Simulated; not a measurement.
# SrTiO3: response to strain, part 2 of 2

Aim: deform SrTiO3 (equal xx and yy strain of -2 %) and compute stress, forces and field gradients with LAPW, PAW and all-electron datasets made for the crystal.

DFT PBE; a database cell (COD). «Crystal datasets» are all-electron PAW datasets made for this crystal.

## 5. Datasets made for this crystal

input.yaml

```yaml
crystal:
  lattice:
    - [3.8269, 0.0, 0.0]
    - [0.0, 3.8269, 0.0]
    - [0.0, 0.0, 3.905]
  atoms:
    - { symbol: Sr, position: [0.0, 0.0, 0.0] }
    - { symbol: Ti, position: [0.5, 0.5, 0.5] }
    - { symbol: O, position: [0.0, 0.5, 0.5] }
    - { symbol: O, position: [0.5, 0.0, 0.5] }
    - { symbol: O, position: [0.5, 0.5, 0.0] }
kpoints:
  mp_grid: { grid: [7, 7, 7] }
scf:
  occupations: { method: fermi_dirac, width: 0.05 }
hamiltonian:
  xc: pbe
  pseudopotentials: { kind: all_electron, datasets: crystal }
output:
  forces: true
  stress: true
  eigenvalues: true
  efg: { contact_densities: true }
```

Started as:

```sh
$ dft run input.yaml --threads 2 --pin off --max-ram 6144MiB --backend cpu --events-out ev --progress --plain --runs-dir out
```

Output:

```text
hamiltonian.pseudopotentials.datasets: crystal makes datasets for this crystal and solves the spheres of its atoms anew in each pass: cutoff 560.0 eV, the density's 2240.0 eV; for an error of 0.50 meV an atom under PBE, 2.5 meV for the cell; an energy difference from a run of another recipe may be off by several times the error for the cell, under r2SCAN by more, where some 0.1 meV an atom stays at smaller errors; O in spheres of 0.884 Å, 6 of its electrons in bands; Ti in spheres of 1.027 Å, 12 of its electrons in bands; Sr in spheres of 1.376 Å, 10 of its electrons in bands
Sr: output.efg is read without spin–orbit coupling, which moves field gradients at and beside such atoms by some per cent and up to a factor of two; PAW files take it under magnetization.noncollinear and magnetization.spin_orbit
Engine: dft
Pseudopotentials: kind: all_electron
Pseudopotential: Sr, paw, valence charge 10, recommended cutoff 560 eV (normal), Koelling and Harmon's equation, gaussian nucleus
Pseudopotential: Ti, paw, valence charge 12, recommended cutoff 560 eV (normal), Koelling and Harmon's equation, gaussian nucleus
Pseudopotential: O, paw, valence charge 6, recommended cutoff 560 eV (normal), Koelling and Harmon's equation, gaussian nucleus
Functional definition: PBE
  parameter kappa = 0.804
  parameter beta = 0.06672455060314922
  exchange = pbe_x(kappa = kappa, mu = beta*pi^2/3)
  correlation = pbe_c(beta = beta)
Crystal: 5 atoms, lattice volume = 57.189 Å³
Basis set: ecut = 560 eV, 1743 PW (Γ), exchange–correlation on 60×60×64 points (8 copies of the dense FFT grid, shifted against one another)
Bands: 25, of which v1, the nominal top of the filled ones, is band 20 counted from 1 (19 counted from 0)
Symmetry: 16 space group operations
Space group: P4/mmm (ITA 123), of the structure as read, at distance tolerance 3.9e-5 Å
k-points: 40 of 343
Non-local potential: Sr, projectors of the file, l = 0: 2, l = 1: 2, l = 2: 2
Non-local potential: Ti, projectors of the file, l = 0: 2, l = 1: 2, l = 2: 2
Non-local potential: O, projectors of the file, l = 0: 1, l = 1: 2
PAW form: soft (Blöchl's): semilocal exchange-correlation on the pseudo side does not see the compensation charge
PAW one-centre angular grid: Sr, 110 points (default); XC on its mesh's 1893 points in the sphere
PAW one-centre angular grid: Ti, 590 points (default); XC on its mesh's 1855 points in the sphere
PAW one-centre angular grid: O, 110 points (default); XC on its mesh's 1903 points in the sphere
Initial density: superposition of atomic densities (neutral atoms: chi_scale 0, normalization atom)
Initial wavefunctions: pseudopotential atomic-orbital guess
Functional: x = pbe(κ = 0.804, μ = 0.2195149727645171), c = pbe(β = 0.06672455060314922)
iter 1 solved again at ethr=6.23e-2 eV; its pass at ethr=1.00e-1 eV (dr2=2.49e1 eV) is discarded
SCF iter   1: F=—  HF=-115911.772685 eV  |F-HF|=—  |Δ(HF+E_count)|=         —  Δρ=2.09e-1  dr2=2.47e1  ethr=6.23e-2  ⟨swp⟩=2.1  Hψ=4921  notcnv=0
preconditioner: auto → Resta (q_TF=auto, 2.570 Å⁻¹)  ε∞=3.4  [insulator: Δε(μ)=6.067 eV  Ē_g=19.580 eV  σ=0.050 eV  W_gap=1.00  n_scr=18 (ndim 8)  ℏωp=30.3 eV  f_vac=0.000  D(μ)=0.00/eV (n_scr^D=0)  ε∞_Penn≈3.4]
SCF iter   2: F=—  HF=-115906.200382 eV  |F-HF|=—  |Δ(HF+E_count)|=    5.57e0  Δρ=8.99e-2  dr2=2.87e0  ethr=6.17e-2  ⟨swp⟩=4.7  Hψ=2717  notcnv=0  defer=7
SCF iter   3: F=—  HF=-115905.778411 eV  |F-HF|=—  |Δ(HF+E_count)|=   4.22e-1  Δρ=2.97e-2  dr2=4.57e-1  ethr=7.17e-3  ⟨swp⟩=3.2  Hψ=2331  notcnv=0  defer=8
SCF iter   4: F=—  HF=-115905.769312 eV  |F-HF|=—  |Δ(HF+E_count)|=   9.10e-3  Δρ=2.40e-2  dr2=3.47e-1  ethr=1.14e-3  ⟨swp⟩=3.5  Hψ=2507  notcnv=0  defer=7
SCF iter   5: F=—  HF=-115905.717665 eV  |F-HF|=—  |Δ(HF+E_count)|=   5.16e-2  Δρ=8.37e-3  dr2=4.71e-2  ethr=8.68e-4  ⟨swp⟩=3.6  Hψ=2528  notcnv=0  defer=13
SCF iter   6: F=—  HF=-115905.712972 eV  |F-HF|=—  |Δ(HF+E_count)|=   4.69e-3  Δρ=4.34e-3  dr2=1.18e-2  ethr=1.18e-4  ⟨swp⟩=5.0  Hψ=2627  notcnv=0  defer=25
SCF iter   7: F=—  HF=-115905.712754 eV  |F-HF|=—  |Δ(HF+E_count)|=   2.18e-4  Δρ=2.41e-3  dr2=3.73e-3  ethr=2.95e-5  ⟨swp⟩=2.5  Hψ=1911  notcnv=0  defer=13
SCF iter   8: F=—  HF=-115905.712171 eV  |F-HF|=—  |Δ(HF+E_count)|=   5.84e-4  Δρ=1.09e-3  dr2=6.25e-4  ethr=9.31e-6  ⟨swp⟩=3.4  Hψ=2071  notcnv=0  defer=5
SCF iter   9: F=—  HF=-115905.712067 eV  |F-HF|=—  |Δ(HF+E_count)|=   1.04e-4  Δρ=4.37e-4  dr2=1.34e-4  ethr=1.56e-6  ⟨swp⟩=3.1  Hψ=2276  notcnv=0  defer=3
SCF iter  10: F=—  HF=-115905.712044 eV  |F-HF|=—  |Δ(HF+E_count)|=   2.25e-5  Δρ=2.03e-4  dr2=3.04e-5  ethr=3.36e-7  ⟨swp⟩=2.2  Hψ=1815  notcnv=0  defer=3
iter 11 solved again at ethr=8.65e-11 eV; its pass at ethr=7.61e-8 eV (dr2=3.46e-8 eV) is discarded
SCF iter  11: F=—  HF=-115905.712204 eV  |F-HF|=—  |Δ(HF+E_count)|=   1.59e-4  Δρ=1.34e-5  dr2=2.70e-8  ethr=8.65e-11  ⟨swp⟩=4.0  Hψ=4655  notcnv=0
eigensolver tolerance schedule: the retry pair's looser diagonalisation over-reported the residual by 0.28 of it (diagonalisation noise at 0.28 of the residual, at the tolerance the schedule requests for it); recorded, not acted on — ethr = c·dr2/N_el stays at c = 1.0e-1
SCF iter  12: F=-115905.712204 eV  HF=-115905.712204 eV  |F-HF|=5.79e-9  |Δ(HF+E_count)|=   4.74e-8  Δρ=3.52e-6  dr2=3.32e-9  ethr=6.76e-11  ⟨swp⟩=3.0  Hψ=2019  notcnv=0
SCF 1 converged in 12 iterations: F = -115905.712204 eV  dr2 = 3.32e-9
  Residual-converged pass: ⟨swp⟩=3.0  Hψ=1880  notcnv=0  max |occ|·‖R‖ = 6.6e-6 eV (tolerance 6.7e-6 eV)  dr2=3.32e-9  dr2_onsite=7.70e-10  max |Δocc| = 2.6e-14
SCF converged after 12 iterations
Free energy (F): -115905.712204 eV
Harris-Foulkes:  -115905.712204 eV  (|F-HF|=5.79e-9)
Internal energy: -115905.712204 eV  (E = F + TS)
E sigma→0 (E₀):  -115905.712204 eV
Past the cutoff: the bands carry plane waves up to 1.75 times it, of which those up to 1.5 times it add -0.000183 eV an atom, each by itself; the spheres take 0.000059 eV an atom off the energy for waves past 1.75 times it
By the cutoff:   a pressure is off by up to 0.005 GPa (1.2 times the spheres' own share and the shells' term, over an atom's volume, and 0.004 GPa: a bound that held against runs at twice the plane waves)
Past the cutoffs: a stress includes 0.0012 GPa for waves and charges beyond them, in addition to the slope of what the spheres take
In the spheres:  the bands' charges fall short by 5.7e-7 e at most (sound up to 1e-3)
Fermi energy:    12.571694 eV
--- Per-component energies (eV) ---
  The terms above E_closure are by the made datasets' own strengths, without shells solved beside the bands.
--- Forces (eV/Å), atoms counted from 1 ---
  atom   1  Sr    -0.00000000     0.00000000     0.00000000
  atom   2  Ti    -0.00000000    -0.00000000     0.00000000
  atom   3  O      0.00000000    -0.00000000     0.00000000
  atom   4  O      0.00000000     0.00000000     0.00000000
  atom   5  O      0.00000000     0.00000000     0.00000000
  max |Σ_I F_I| component: 3.08e-29 eV/Å
--- Stress (GPa, compression-positive) ---
       14.619150       0.000000       0.000000
        0.000000      14.619150       0.000000
        0.000000       0.000000       8.988037
  P = ⅓ Tr σ = 12.7421 GPa (127.421 kbar)
--- PAW observables at the nuclei: V_zz in 10²¹ V/m², potentials from the cell's mean, atoms counted from 1 ---
  atom   1  Sr V_zz =    +0.322585   η = 0.0000   by run symmetry: allowed
            electrostatic potential = -5513.281299 V   contact ρ = 401132.448953 e/Å³
  atom   2  Ti V_zz =    +2.108366   η = 0.0000   by run symmetry: allowed
            electrostatic potential = -2529.873859 V   contact ρ = 56840.657647 e/Å³
  atom   3  O  V_zz =    -0.607261   η = 0.7196   by run symmetry: allowed
            electrostatic potential = -627.399678 V   contact ρ = 2157.563743 e/Å³
  atom   4  O  V_zz =    -0.607261   η = 0.7196   by run symmetry: allowed
            electrostatic potential = -627.399678 V   contact ρ = 2157.563744 e/Å³
  atom   5  O  V_zz =    +1.390358   η = 0.0000   by run symmetry: allowed
            electrostatic potential = -627.417078 V   contact ρ = 2157.435928 e/Å³
--- Band table (eV; the first three rows and the last of 40) ---
  k-point 0: bands = ["-44.6267", "-20.9952", "-20.9313", "-20.9313", "-20.9078", "-5.9729", "-5.0027", "-4.9072", "-3.0262", "-2.9942", "-2.9942", "8.6823", "8.7944", "8.7944", "10.3058", "10.3789", "10.3789", "11.2594", "11.2842", "11.2842", "13.5406", "13.5406"]
  k-point 1: bands = ["-44.6264", "-21.0248", "-20.9307", "-20.9307", "-20.8872", "-6.0028", "-4.9954", "-4.8892", "-2.9851", "-2.9851", "-2.8849", "8.4408", "8.7730", "8.7730", "10.1322", "10.1336", "10.1336", "10.6463", "11.1651", "11.1651", "13.6070", "13.9826"]
  k-point 2: bands = ["-44.6257", "-21.0739", "-20.9294", "-20.9294", "-20.8581", "-6.1208", "-4.9789", "-4.7430", "-2.9646", "-2.9646", "-2.6101", "7.8717", "8.7278", "8.7278", "9.6555", "9.6617", "9.6617", "9.7843", "11.0069", "11.0069", "13.6771", "14.8094"]
  k-point 39: bands = ["-44.6212", "-21.0156", "-21.0145", "-20.9715", "-20.9214", "-4.7266", "-4.5797", "-4.5630", "-3.2668", "-3.2395", "-3.1238", "7.0204", "7.2881", "7.4867", "7.6336", "7.8018", "7.8612", "11.4118", "11.4494", "11.5315", "16.1973", "16.2097"]
```

Run time: 14 s. Hardware: 2 threads of Arm Neoverse V1, shared host; peak memory 0.8 GiB.

In short: pressure 12.74 GPa; gap on the k mesh 2.01 eV (an odd mesh misses the zone boundary); Vzz Sr1 0.32 (η = 0.00), Ti2 2.11 (η = 0.00), O3 -0.61 (η = 0.72), O5 1.39 (η = 0.00) (10²¹ V/m²).

## 6. Stress and forces compared

Stress (GPa, compression positive):

```csv
method,xx,yy,zz,yz,xz,xy
LAPW,14.62,14.62,8.99,0.00,0.00,0.00
PAW,14.66,14.66,9.02,0.00,0.00,0.00
crystal datasets,14.62,14.62,8.99,0.00,0.00,0.00
```

| method | pressure (GPa) | gap on the k mesh (eV) | Vzz Sr1 (10²¹ V/m²) | Vzz Ti2 (10²¹ V/m²) | Vzz O3 (10²¹ V/m²) | SCF cycles, all passes |
| --- | --- | --- | --- | --- | --- | --- |
| LAPW | 12.74 | 2.01 | – | – | – | 12 |
| PAW | 12.78 | 2.02 | 0.33 | 2.15 | -0.64 | 6 |
| crystal datasets | 12.74 | 2.01 | 0.32 | 2.11 | -0.61 | 12 |

## 7. Results

What follows sums up all 2 parts.

```
                                 quantity                                              value
                                 pressure  LAPW 12.74, PAW 12.78, crystal datasets 12.74 GPa
largest shear or deviatoric stress (LAPW)                                           3.75 GPa
```

In words: The largest part of the stress beyond the pressure is 3.75 GPa in size, in the zz component; the atoms are carried along and not relaxed. No run of the undeformed cell stands beside it, so the pressure holds what the given cell had before the change. PAW: stress within 0.04 GPa of LAPW. Crystal datasets: stress within 0.01 GPa of LAPW.
